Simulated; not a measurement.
**La2SbI3: one candidate of a structure search**

Where does this trial cell of La2SbI3 go when cell and atoms are let free?

Computed with an electronic-structure code (DFT PBE, scalar-relativistic, plane waves, PAW, unless a step's input says otherwise).

## (1) Starting point

The structure is hexagonal, space group P6/mmm (No. 191). The conventional cell has a = 7.586 Å, b = 7.586 Å, c = 4.396 Å, α = 90.00°, β = 90.00°, γ = 120.00°. La (site symmetry -6m2) has 6 I at 3.10 Å as nearest neighbours. Sb (site symmetry 6/mmm) has 6 La at 4.38 Å and 12 I at 4.38 Å and 2 Sb at 4.40 Å as nearest neighbours. 

Coordinates:

```cif
data_structure
_symmetry_space_group_name_H-M 'P6/mmm'
_symmetry_Int_Tables_number 191
_cell_length_a 7.5863
_cell_length_b 7.5863
_cell_length_c 4.3957
_cell_angle_alpha 90.000
_cell_angle_beta 90.000
_cell_angle_gamma 120.000
_cell_volume 219.09
loop_
_atom_site_label
_atom_site_type_symbol
_atom_site_symmetry_multiplicity
_atom_site_Wyckoff_symbol
_atom_site_fract_x
_atom_site_fract_y
_atom_site_fract_z
_atom_site_occupancy
La1 La 2 d 0.66667 0.33333 0.50000 1
Sb1 Sb 1 b 0.00000 0.00000 0.50000 1
I1 I 3 f 0.00000 0.50000 0.00000 1
```

A structure generator made this guess: species swapped into a database cell of TbB2Ir3 (P6/mmm, No. 191), with Sb on the Tb sites, La on the B sites and I on the Ir sites. Its size is a rough estimate.

## (2) The guess as it stands, on a coarse mesh

Contents of input.yaml:

```yaml
crystal:
  lattice:
    - [7.58628869, 0.0, 0.0]
    - [-3.79314434, 6.56991872, 0.0]
    - [0.0, 0.0, 4.39571311]
  atoms:
    - { symbol: La, position: [0.66666667, 0.33333333, 0.5] }
    - { symbol: La, position: [0.33333333, 0.66666667, 0.5] }
    - { symbol: Sb, position: [0.0, 0.0, 0.5] }
    - { symbol: I, position: [0.0, 0.5, 0.0] }
    - { symbol: I, position: [0.5, 0.5, 0.0] }
    - { symbol: I, position: [0.5, 0.0, 0.0] }
basis:
  ecutwfc: 420
kpoints:
  mp_grid: { grid: [3, 3, 4] }
hamiltonian:
  xc: pbe
scf:
  occupations: { method: gaussian, width: 0.1 }
  lower_state_search: "off"
output:
  forces: true
  stress: true
  eigenvalues: true
```

Run with:

```
dft run input.yaml --threads 1 --pin off --max-ram 2048MiB --backend cpu --events-out ev --progress --plain --runs-dir out
```

What it wrote, shortened:

```text
[...]
SCF converged after 9 iterations
Free energy (F): -41527.392868 eV
[...]
E sigma→0 (E₀):  -41527.372128 eV
Entropy (-TS):   -0.041482 eV (-6.914 meV/atom)
Fermi energy:    9.588822 eV
[...]
--- Forces (eV/Å), atoms counted from 1 ---
  atom   1  La    -0.00000000     0.00000000    -0.00000000
  atom   2  La     0.00000000    -0.00000000     0.00000000
  atom   3  Sb     0.00000000     0.00000000     0.00000000
  atom   4  I     -0.00000000     0.00000000    -0.00000000
  atom   5  I     -0.00000000     0.00000000     0.00000000
  atom   6  I      0.00000000     0.00000000     0.00000000
[...]
--- Stress (GPa, compression-positive) ---
        2.176439       0.000000       0.000000
        0.000000       2.176439      -0.000000
        0.000000      -0.000000       6.042135
  P = ⅓ Tr σ = 3.4650 GPa (34.650 kbar)
--- Band table (eV; the first three rows and the last of 9) ---
[...]
```

It took 10 s on 1 thread of Arm Neoverse V2, shared host; peak memory 0.5 GiB.

Read-out: pressure 3.5 GPa, largest force 0.00 eV/Å, gap on this mesh none (metal). The relaxation goes to the converged mesh at once.

## (3) Relaxation on the finer mesh

input.yaml: that of step 2 with these lines changed.

```diff
@@ -15,3 +15,3 @@
 kpoints:
-  mp_grid: { grid: [3, 3, 4] }
+  mp_grid: { grid: [6, 6, 8] }
 hamiltonian:
@@ -20,3 +20,2 @@
   occupations: { method: gaussian, width: 0.1 }
-  lower_state_search: "off"
 output:
@@ -25 +24,6 @@
   eigenvalues: true
+relax:
+  adjacent_minimum: "off"
+  f_tol: 0.01
+  max_steps: 80
+  cell: { stress_tol: 0.05 }
```

Run with:

```
dft run input.yaml --threads 1 --pin off --max-ram 2048MiB --backend cpu --events-out ev --progress --plain --runs-dir out
```

What it wrote:

```text
Warning: RAYON_NUM_THREADS=1 ignored (pool sized by the plan → 1); use --threads N
Engine: dft, aarch64-unknown-linux-gnu
Pseudopotentials: kind: paw
Pseudopotential: La, paw, valence charge 11, recommended cutoff 420 eV (normal), La.paw
Pseudopotential: Sb, paw, valence charge 15, recommended cutoff 420 eV (normal), Sb.paw
Pseudopotential: I, paw, valence charge 17, recommended cutoff 420 eV (normal), I.paw
Functional definition: PBE
  parameter kappa = 0.804
  parameter beta = 0.06672455060314922
  exchange = pbe_x(kappa = kappa, mu = beta*pi^2/3)
  correlation = pbe_c(beta = beta)
Crystal: 6 atoms, lattice volume = 219.088 Å³
Basis set: ecut = 420 eV, 4335 PW (Γ), exchange–correlation on 108×108×60 points (8 copies of the dense FFT grid, shifted against one another)
Bands: 53, of which v1, the nominal top of the filled ones, is band 44 counted from 1 (43 counted from 0)
Symmetry: 24 space group operations
Space group: P6/mmm (ITA 191), of the structure as read, at distance tolerance 6.0e-5 Å
k-points: 35 of 288
Non-local potential: La, projectors of the file, l = 0: 3, l = 1: 2, l = 2: 2, l = 3: 3
Non-local potential: Sb, projectors of the file, l = 0: 2, l = 1: 2, l = 2: 2, l = 3: 2
Non-local potential: I, projectors of the file, l = 0: 2, l = 1: 2, l = 2: 2, l = 3: 2
PAW form: soft (Blöchl's): semilocal exchange-correlation on the pseudo side does not see the compensation charge
PAW one-centre angular grid: La, 590 points (default); XC on 64 Gauss nodes
PAW one-centre angular grid: Sb, 590 points (default); XC on 64 Gauss nodes
PAW one-centre angular grid: I, 590 points (default); XC on 64 Gauss nodes
Initial density: superposition of atomic densities (neutral atoms: chi_scale 0, normalization atom), corrected by the library's trained network
Initial wavefunctions: pseudopotential atomic-orbital guess
Functional: x = pbe(κ = 0.804, μ = 0.2195149727645171), c = pbe(β = 0.06672455060314922)
SCF iter   1: F=—  HF=-41527.507355 eV  |F-HF|=—  |Δ(HF+E_count)|=         —  Δρ=6.53e-3  dr2=5.91e-1  ethr=1.77e-3  ⟨swp⟩=8.1  Hψ=7787  notcnv=0
preconditioner: auto → Kerker (q_TF=auto, 2.344 Å⁻¹)  [metal: Δε(μ)=0.017 eV  Ē_g=5.112 eV  σ=0.100 eV  W_gap=0.10  n_scr=44 (ndim 8)  ℏωp=12.8 eV  f_vac=0.004  D(μ)=2.45/eV (n_scr^D=6)]
SCF iter   2: F=—  HF=-41527.445560 eV  |F-HF|=—  |Δ(HF+E_count)|=   6.18e-2  Δρ=3.18e-3  dr2=1.11e-1  ethr=6.71e-4  ⟨swp⟩=4.3  Hψ=2799  notcnv=0  defer=79
SCF iter   3: F=—  HF=-41527.432886 eV  |F-HF|=—  |Δ(HF+E_count)|=   1.27e-2  Δρ=1.26e-3  dr2=1.01e-2  ethr=1.26e-4  ⟨swp⟩=2.6  Hψ=2816  notcnv=0  defer=79
SCF iter   4: F=—  HF=-41527.431816 eV  |F-HF|=—  |Δ(HF+E_count)|=   1.07e-3  Δρ=5.92e-4  dr2=3.20e-3  ethr=1.14e-5  ⟨swp⟩=2.5  Hψ=2915  notcnv=0  defer=79
SCF iter   5: F=—  HF=-41527.431739 eV  |F-HF|=—  |Δ(HF+E_count)|=   7.74e-5  Δρ=4.28e-4  dr2=1.15e-3  ethr=3.64e-6  ⟨swp⟩=2.3  Hψ=2392  notcnv=0  defer=79
SCF iter   6: F=—  HF=-41527.431681 eV  |F-HF|=—  |Δ(HF+E_count)|=   5.83e-5  Δρ=9.39e-5  dr2=3.76e-5  ethr=1.31e-6  ⟨swp⟩=2.0  Hψ=1894  notcnv=0  defer=79
SCF iter   7: F=—  HF=-41527.431688 eV  |F-HF|=—  |Δ(HF+E_count)|=   7.31e-6  Δρ=3.43e-5  dr2=1.21e-5  ethr=4.27e-8  ⟨swp⟩=3.1  Hψ=2924  notcnv=0  defer=35
SCF iter   8: F=—  HF=-41527.431690 eV  |F-HF|=—  |Δ(HF+E_count)|=   2.15e-6  Δρ=1.58e-5  dr2=8.99e-7  ethr=1.37e-8  ⟨swp⟩=2.0  Hψ=2450  notcnv=0  defer=35
SCF iter   9: F=—  HF=-41527.431691 eV  |F-HF|=—  |Δ(HF+E_count)|=   3.24e-7  Δρ=5.12e-6  dr2=1.76e-7  ethr=1.02e-9  ⟨swp⟩=2.1  Hψ=2767  notcnv=0  defer=35
SCF iter  10: F=-41527.431691 eV  HF=-41527.431691 eV  |F-HF|=3.03e-9  |Δ(HF+E_count)|=   8.05e-9  Δρ=1.81e-6  dr2=1.46e-8  ethr=1.14e-10  ⟨swp⟩=16.9  Hψ=9689  notcnv=0
SCF 1 converged in 10 iterations: F = -41527.431691 eV  dr2 = 1.46e-8
relax step   1: F+E_penalty+E_count = -41527.43169054 eV  Δ(F+E_penalty+E_count) = +0.000e0 eV  max|allowed force component| = 1.850e-17 eV/Å  Δτ_max = 0.0000 Å  P = +3.494 GPa  Ω = 219.088 Å³  (10 SCF iters, dr2 threshold 1.00e-7 eV, accepted)
Crystal: 6 atoms, lattice volume = 234.732 Å³
Basis set: ecut = 420 eV, 4557 PW (Γ), exchange–correlation on 108×108×60 points (8 copies of the dense FFT grid, shifted against one another)
Initial density: handed on by an earlier stage of this run
Initial wavefunctions: those handed on with the density
iter 1 solved again at ethr=4.40e-4 eV; its pass at ethr=3.10e-3 eV (dr2=3.87e-1 eV) is discarded
SCF iter   1: F=—  HF=-41527.764126 eV  |F-HF|=—  |Δ(HF+E_count)|=         —  Δρ=6.07e-3  dr2=3.89e-1  ethr=4.40e-4  ⟨swp⟩=1.2  Hψ=12357  notcnv=0
preconditioner: auto → LDOS  [metal: Δε(μ)=0.045 eV  Ē_g=4.934 eV  σ=0.100 eV  W_gap=0.25  n_scr=44 (ndim 8)  ℏωp=12.4 eV  f_vac=0.012  D(μ)=3.32/eV (n_scr^D=8)  β→1.0]
SCF iter   2: F=—  HF=-41527.715115 eV  |F-HF|=—  |Δ(HF+E_count)|=   4.90e-2  Δρ=4.57e-3  dr2=1.87e-1  ethr=4.40e-4  ⟨swp⟩=5.6  Hψ=4139  notcnv=0  defer=8
SCF iter   3: F=—  HF=-41527.693258 eV  |F-HF|=—  |Δ(HF+E_count)|=   2.19e-2  Δρ=8.62e-4  dr2=2.80e-3  ethr=2.13e-4  ⟨swp⟩=4.0  Hψ=2870  notcnv=0  defer=13
SCF iter   4: F=—  HF=-41527.693737 eV  |F-HF|=—  |Δ(HF+E_count)|=   4.78e-4  Δρ=3.92e-4  dr2=4.59e-4  ethr=3.18e-6  ⟨swp⟩=2.8  Hψ=3432  notcnv=0  defer=12
SCF iter   5: F=—  HF=-41527.693694 eV  |F-HF|=—  |Δ(HF+E_count)|=   4.28e-5  Δρ=1.29e-4  dr2=1.02e-4  ethr=5.22e-7  ⟨swp⟩=2.1  Hψ=3039  notcnv=0  defer=12
SCF iter   6: F=—  HF=-41527.693689 eV  |F-HF|=—  |Δ(HF+E_count)|=   4.51e-6  Δρ=2.48e-5  dr2=2.56e-6  ethr=1.16e-7  ⟨swp⟩=2.0  Hψ=2456  notcnv=0  defer=12
SCF iter   7: F=-41527.693689 eV  HF=-41527.693689 eV  |F-HF|=5.35e-8  |Δ(HF+E_count)|=   1.82e-7  Δρ=5.29e-6  dr2=1.31e-7  ethr=6.82e-10  ⟨swp⟩=20.5  Hψ=11672  notcnv=0
SCF 2 converged in 7 iterations: F = -41527.693689 eV  dr2 = 1.31e-7
relax step   2: F+E_penalty+E_count = -41527.69368940 eV  Δ(F+E_penalty+E_count) = -2.620e-1 eV  max|allowed force component| = 3.007e-17 eV/Å  Δτ_max = 0.0000 Å  P = +0.265 GPa  Ω = 234.732 Å³  energy of the carried Pulay correction = -1.382e-3 eV  (7 SCF iters, dr2 threshold 6.00e-7 eV, accepted)
Crystal: 6 atoms, lattice volume = 236.057 Å³
Basis set: ecut = 420 eV, 4587 PW (Γ), exchange–correlation on 108×108×60 points (8 copies of the dense FFT grid, shifted against one another)
iter 1 solved again at ethr=1.75e-5 eV; its pass at ethr=3.10e-3 eV (dr2=1.54e-2 eV) is discarded
SCF iter   1: F=—  HF=-41527.741207 eV  |F-HF|=—  |Δ(HF+E_count)|=         —  Δρ=1.67e-3  dr2=1.69e-2  ethr=1.75e-5  ⟨swp⟩=4.2  Hψ=12540  notcnv=0
preconditioner: auto → LDOS  [metal: Δε(μ)=0.002 eV  Ē_g=4.674 eV  σ=0.100 eV  W_gap=0.01  n_scr=44 (ndim 8)  ℏωp=12.3 eV  f_vac=0.012  D(μ)=4.77/eV (n_scr^D=32)  β→1.0]
SCF iter   2: F=—  HF=-41527.737525 eV  |F-HF|=—  |Δ(HF+E_count)|=   3.68e-3  Δρ=8.31e-4  dr2=2.14e-3  ethr=1.75e-5  ⟨swp⟩=3.9  Hψ=3494  notcnv=0  defer=2
SCF iter   3: F=—  HF=-41527.737328 eV  |F-HF|=—  |Δ(HF+E_count)|=   1.97e-4  Δρ=1.77e-4  dr2=1.27e-4  ethr=2.43e-6  ⟨swp⟩=2.5  Hψ=3377  notcnv=0
SCF iter   4: F=—  HF=-41527.737395 eV  |F-HF|=—  |Δ(HF+E_count)|=   6.75e-5  Δρ=5.90e-5  dr2=1.19e-5  ethr=1.44e-7  ⟨swp⟩=2.5  Hψ=3475  notcnv=0
SCF iter   5: F=-41527.737394 eV  HF=-41527.737394 eV  |F-HF|=8.61e-9  |Δ(HF+E_count)|=   1.54e-6  Δρ=1.33e-5  dr2=4.43e-7  ethr=6.82e-10  ⟨swp⟩=16.3  Hψ=13494  notcnv=0
the search or the solves at the SCF's close seem to have found levels that the self-consistency loop had missed (the run counts 2). By its estimate they hold under 1e-12 electrons; where the run keeps them, the occupations were computed again with them
SCF 3 converged in 5 iterations: F = -41527.737394 eV  dr2 = 4.43e-7
relax step   3: F+E_penalty+E_count = -41527.73739394 eV  Δ(F+E_penalty+E_count) = -4.370e-2 eV  max|allowed force component| = 3.238e-17 eV/Å  Δτ_max = 0.0000 Å  P = -0.198 GPa  Ω = 236.057 Å³  energy of the carried Pulay correction = -1.500e-3 eV  (5 SCF iters, dr2 threshold 6.00e-7 eV, accepted)
[... 11 lines left out ...]
relax step   4: F+E_penalty+E_count = -41527.78051063 eV  Δ(F+E_penalty+E_count) = -4.312e-2 eV  max|allowed force component| = 9.252e-18 eV/Å  Δτ_max = 0.0000 Å  P = -0.376 GPa  Ω = 233.049 Å³  energy of the carried Pulay correction = -1.258e-3 eV  (6 SCF iters, dr2 threshold 6.00e-7 eV, accepted)
[... 10 lines left out ...]
relax step   5: F+E_penalty+E_count = -41527.78348947 eV  Δ(F+E_penalty+E_count) = -2.979e-3 eV  max|allowed force component| = 8.481e-18 eV/Å  Δτ_max = 0.0000 Å  P = +0.139 GPa  Ω = 229.636 Å³  energy of the carried Pulay correction = -9.628e-4 eV  (5 SCF iters, dr2 threshold 5.96e-7 eV, accepted)
[... 9 lines left out ...]
relax step   6: F+E_penalty+E_count = -41527.78386819 eV  Δ(F+E_penalty+E_count) = -3.787e-4 eV  max|allowed force component| = 2.082e-17 eV/Å  Δτ_max = 0.0000 Å  P = +0.004 GPa  Ω = 230.437 Å³  energy of the carried Pulay correction = -1.033e-3 eV  (5 SCF iters, dr2 threshold 1.08e-7 eV, accepted)
[... 12 lines left out ...]
relax step   7: F+E_penalty+E_count = -41527.78732197 eV  Δ(F+E_penalty+E_count) = -3.454e-3 eV  max|allowed force component| = 2.294e-17 eV/Å  Δτ_max = 0.0000 Å  P = +0.040 GPa  Ω = 230.437 Å³  stress off target by 1.02e-1 GPa  SCF on the basis re-selected at this cell (its energy is not comparable with the rows above)  (7 SCF iters)
[... 10 lines left out ...]
relax step   8: F+E_penalty+E_count = -41527.78746775 eV  Δ(F+E_penalty+E_count) = -1.458e-4 eV  max|allowed force component| = 2.544e-17 eV/Å  Δτ_max = 0.0000 Å  P = +0.005 GPa  Ω = 230.526 Å³  energy of the carried Pulay correction = -7.751e-6 eV  (5 SCF iters, dr2 threshold 2.60e-8 eV, accepted)
iter 1 solved again at ethr=2.86e-6 eV; its pass at ethr=3.10e-3 eV (dr2=2.52e-3 eV) is discarded
SCF iter   1: F=—  HF=-41527.787253 eV  |F-HF|=—  |Δ(HF+E_count)|=         —  Δρ=6.79e-5  dr2=3.57e-7  ethr=2.86e-6  ⟨swp⟩=5.4  Hψ=12650  notcnv=0
eigensolver tolerance schedule: the retry pair's looser diagonalisation over-reported the residual by 7042.53 of it (diagonalisation noise at an unbounded share of the residual, at the tolerance the schedule requests for it); recorded, not acted on — ethr = c·dr2/N_el stays at c = 1.0e-1
preconditioner: auto → LDOS  [metal: Δε(μ)=0.013 eV  Ē_g=4.521 eV  σ=0.100 eV  W_gap=0.07  n_scr=44 (ndim 8)  ℏωp=12.5 eV  f_vac=0.018  D(μ)=4.22/eV (n_scr^D=26)  β→1.0]
SCF iter   2: F=—  HF=-41527.787479 eV  |F-HF|=—  |Δ(HF+E_count)|=   2.26e-4  Δρ=1.60e-5  dr2=3.35e-7  ethr=4.06e-10  ⟨swp⟩=5.1  Hψ=5572  notcnv=0
SCF iter   3: F=—  HF=-41527.787479 eV  |F-HF|=—  |Δ(HF+E_count)|=   2.19e-7  Δρ=3.45e-6  dr2=3.96e-8  ethr=3.81e-10  ⟨swp⟩=2.1  Hψ=2813  notcnv=0
SCF iter   4: F=—  HF=-41527.787479 eV  |F-HF|=—  |Δ(HF+E_count)|=   6.01e-9  Δρ=1.10e-6  dr2=2.41e-9  ethr=4.50e-11  ⟨swp⟩=2.0  Hψ=2456  notcnv=0
SCF iter   5: F=-41527.787479 eV  HF=-41527.787479 eV  |F-HF|=1.46e-11  |Δ(HF+E_count)|=  8.66e-10  Δρ=1.50e-7  dr2=4.01e-11  ethr=1.00e-12  ⟨swp⟩=10.2  Hψ=11359  notcnv=0
SCF 9 converged in 5 iterations: F = -41527.787479 eV  dr2 = 4.01e-11
relax step   9: F+E_penalty+E_count = -41527.78747877 eV  Δ(F+E_penalty+E_count) = -1.102e-5 eV  max|allowed force component| = 2.313e-17 eV/Å  Δτ_max = 0.0000 Å  P = +0.005 GPa  Ω = 230.526 Å³  stress off target by 1.19e-2 GPa  SCF on the basis re-selected at this cell (its energy is not comparable with the rows above)  (5 SCF iters)
basis re-selected at this cell: Δ(F+E_penalty+E_count) = -1.102e-5 eV, ΔP = -0.000 GPa vs the last step (what re-selecting the basis moved, of the pressure what is left beyond the Pulay correction that the steps carried, after the strain that the cell walked since its last selection, with what the two solves' SCF thresholds leave and, on support functions, any second-order correction that the steps lacked; it is no measure of the basis error at this ecutwfc). This SCF's stress stands 1.19e-2 GPa from its target on what of the cell is left free (relax.cell.stress_tol is 5.00e-2 GPa) and its largest allowed force component is 2.31e-17 eV/Å (relax.f_tol is 1.00e-2 eV/Å): within both
SCF converged after 5 iterations
Free energy (F): -41527.787479 eV
Harris-Foulkes:  -41527.787479 eV  (|F-HF|=1.46e-11)
Internal energy: -41527.766393 eV  (E = F + TS)
E sigma→0 (E₀):  -41527.776936 eV
Entropy (-TS):   -0.021086 eV (-3.514 meV/atom)
Fermi energy:    8.996875 eV
--- Per-component energies (eV) ---
  E_band       = -1426.341888
  E_kinetic    = 1151.989455
  E_local      = -8760.729144  (includes V_loc(G=0)·N_el)
  E_nonlocal   = 287.174258
  E_hartree    = 4272.377659
  E_xc         = -797.243860
  E_vxc        = -772.059899  (∫ρ·V_xc dr)
  E_paw        = -29861.908029  (= ΣΔE_a)
  E_vpaw       = -1877.471757  (= ΣTr[D̂ρ^β])
  E_aug_tail   = 0.000010  (compensation charges beyond the density's cutoff)
  E_ewald      = -7819.426742
  E_smearing   = -0.021086  (= −TS)
  E_closure    = 0.000000  (closes the sum)
  Σ components = -41527.787479   (vs F -41527.787479, Δ=0.00e0)
--- Forces (eV/Å), atoms counted from 1 ---
  atom   1  La    -0.00000000    -0.00000000    -0.00000000
  atom   2  La     0.00000000     0.00000000     0.00000000
  atom   3  Sb     0.00000000     0.00000000     0.00000000
  atom   4  I      0.00000000     0.00000000     0.00000000
  atom   5  I      0.00000000     0.00000000     0.00000000
  atom   6  I      0.00000000     0.00000000     0.00000000
  max |Σ_I F_I| component: 2.31e-18 eV/Å
--- Stress (GPa, compression-positive) ---
        0.001243       0.000000      -0.000000
       -0.000000       0.001243      -0.000000
       -0.000000       0.000000       0.011881
  P = ⅓ Tr σ = 0.0048 GPa (0.048 kbar)
--- Band table (eV; the first three rows and the last of 35) ---
  k-point 0: bands = ["-37.6184", "-37.6169", "-37.6169", "-37.6090", "-37.6059", "-37.6059", "-37.5389", "-37.5389", "-37.5384", "-37.5202", "-37.5202", "-37.5158", "-37.5063", "-37.5047", "-37.5047", "-25.0918", "-25.0685", "-19.3687", "-19.3555", "-19.3555", "-19.3086", "-19.3086", "-9.0197", "-9.0197", "-8.9371", "-8.8372", "-8.7264", "-8.7264", "-5.8810", "-4.7794", "-4.7794", "0.9678", "1.8988", "3.8811", "3.8811", "3.9340", "3.9340", "4.6600", "6.1615", "6.1615", "6.5158", "7.7514", "8.7216", "8.7216", "9.1248", "9.1248", "9.4190", "9.4190", "9.6254", "9.7016", "9.7176", "9.7176", "9.7551"]
  k-point 1: bands = ["-37.6184", "-37.6169", "-37.6169", "-37.6089", "-37.6059", "-37.6059", "-37.5389", "-37.5389", "-37.5384", "-37.5202", "-37.5202", "-37.5158", "-37.5063", "-37.5047", "-37.5047", "-25.0912", "-25.0678", "-19.3686", "-19.3555", "-19.3555", "-19.3086", "-19.3086", "-9.0045", "-9.0042", "-9.0042", "-8.8588", "-8.7233", "-8.7233", "-5.7591", "-4.8261", "-4.8261", "0.9745", "2.0463", "3.9070", "3.9070", "3.9487", "3.9487", "4.4109", "6.1032", "6.1032", "6.5362", "7.9094", "8.5177", "8.5177", "9.2004", "9.2004", "9.3234", "9.5900", "9.5900", "9.7160", "9.7336", "9.7523", "9.7523"]
  k-point 2: bands = ["-37.6184", "-37.6169", "-37.6169", "-37.6089", "-37.6059", "-37.6059", "-37.5389", "-37.5389", "-37.5384", "-37.5202", "-37.5202", "-37.5158", "-37.5063", "-37.5047", "-37.5047", "-25.0898", "-25.0662", "-19.3684", "-19.3556", "-19.3556", "-19.3086", "-19.3086", "-9.1517", "-8.9658", "-8.9658", "-8.9100", "-8.7157", "-8.7157", "-5.4739", "-4.9382", "-4.9382", "0.9836", "2.4322", "3.8291", "3.8291", "3.9024", "4.1119", "4.1119", "6.0483", "6.0483", "6.5869", "8.1060", "8.1060", "8.2548", "8.8087", "9.3765", "9.3765", "9.6796", "9.7047", "9.7047", "9.7246", "9.7433", "9.7433"]
  k-point 34: bands = ["-37.6177", "-37.6177", "-37.6169", "-37.6073", "-37.6073", "-37.6058", "-37.5389", "-37.5386", "-37.5386", "-37.5202", "-37.5180", "-37.5180", "-37.5055", "-37.5055", "-37.5047", "-25.0759", "-25.0759", "-19.3681", "-19.3557", "-19.3557", "-19.3086", "-19.3086", "-9.1629", "-9.1629", "-8.9267", "-8.8084", "-8.8084", "-8.6867", "-5.1057", "-5.0855", "-5.0855", "1.0806", "3.6178", "3.6178", "3.7492", "3.7492", "4.3391", "4.3900", "4.9141", "5.6567", "5.6567", "8.0775", "8.0775", "8.7518", "9.2738", "9.3097", "9.3097", "9.6846", "9.6846", "9.6932", "9.6932", "9.7251", "9.7362"]
--- Relaxed structure (7 steps of the walk, 7 accepted, 2 SCFs on fresh bases) ---
  F+E_penalty+E_count = -41527.78747877 eV   max|allowed force component| = 2.313e-17 eV/Å   (the final SCF, on the basis selected at the relaxed cell)
  cell:  # Å, volume = 230.5259 Å³
    - [7.362144652648448, -2.8014595506099496e-9, 4.44329401251918e-34]
    - [-3.6810723238980887, 6.375804296930048, 5.769024442154337e-35]
    - [6.08535178549313e-34, 9.362079669989431e-35, 4.911118383142993]
  atoms:
    - { symbol: La, position: [0.6666666666666666, 0.3333333333333333, 0.49999999999999994] }
    - { symbol: La, position: [0.3333333333333333, 0.6666666666666666, 0.49999999999999994] }
    - { symbol: Sb, position: [-5.263202739530416e-35, -5.537157804891777e-35, 0.49999999999999994] }
    - { symbol: I, position: [2.7755575615628914e-17, 0.5, 3.3624826881978505e-34] }
    - { symbol: I, position: [0.5000000000000001, 0.5, -8.340600085078479e-35] }
    - { symbol: I, position: [0.5, -1.6175505720225366e-69, 6.492204443788855e-35] }
```

It took 5.2 min on 1 thread of Arm Neoverse V2, shared host; peak memory 0.68 GiB.

Step by step:

| step | E - E(step 1) (eV/cell) | largest force component (eV/Å) | pressure (GPa) | volume (Å³) |
| --- | --- | --- | --- | --- |
| 1 | 0.0000 | 0.0000 | 3.49 | 219.09 |
| 2 | -0.2620 | 0.0000 | 0.26 | 234.73 |
| 3 | -0.3057 | 0.0000 | -0.20 | 236.06 |
| 4 | -0.3488 | 0.0000 | -0.38 | 233.05 |
| 5 | -0.3518 | 0.0000 | 0.14 | 229.64 |
| 6 | -0.3522 | 0.0000 | 0.00 | 230.44 |
| 7 | -0.3556 | 0.0000 | 0.04 | 230.44 |
| 8 | -0.3558 | 0.0000 | 0.00 | 230.53 |
| 9 | -0.3558 | 0.0000 | 0.00 | 230.53 |

Step 1 is the start. Steps 7, 9 each repeat the geometry before them on a plane-wave basis chosen anew, so the energy can jump there without any move.

|  | before | after | change |
| --- | --- | --- | --- |
| a (Å) | 7.586 | 7.362 | -3.0 % |
| b (Å) | 7.586 | 7.362 | -3.0 % |
| c (Å) | 4.396 | 4.911 | +11.7 % |
| volume (Å³/atom) | 36.51 | 38.42 | +5.2 % |
| shortest distance (Å) | 3.103 | 3.248 | +4.7 % |
| space group (0.01 Å) | P6/mmm | P6/mmm | same |

The run keeps the 24 symmetry operations of the start, so it could not have lowered the symmetry.

(Part 1 of 2 ends here.)
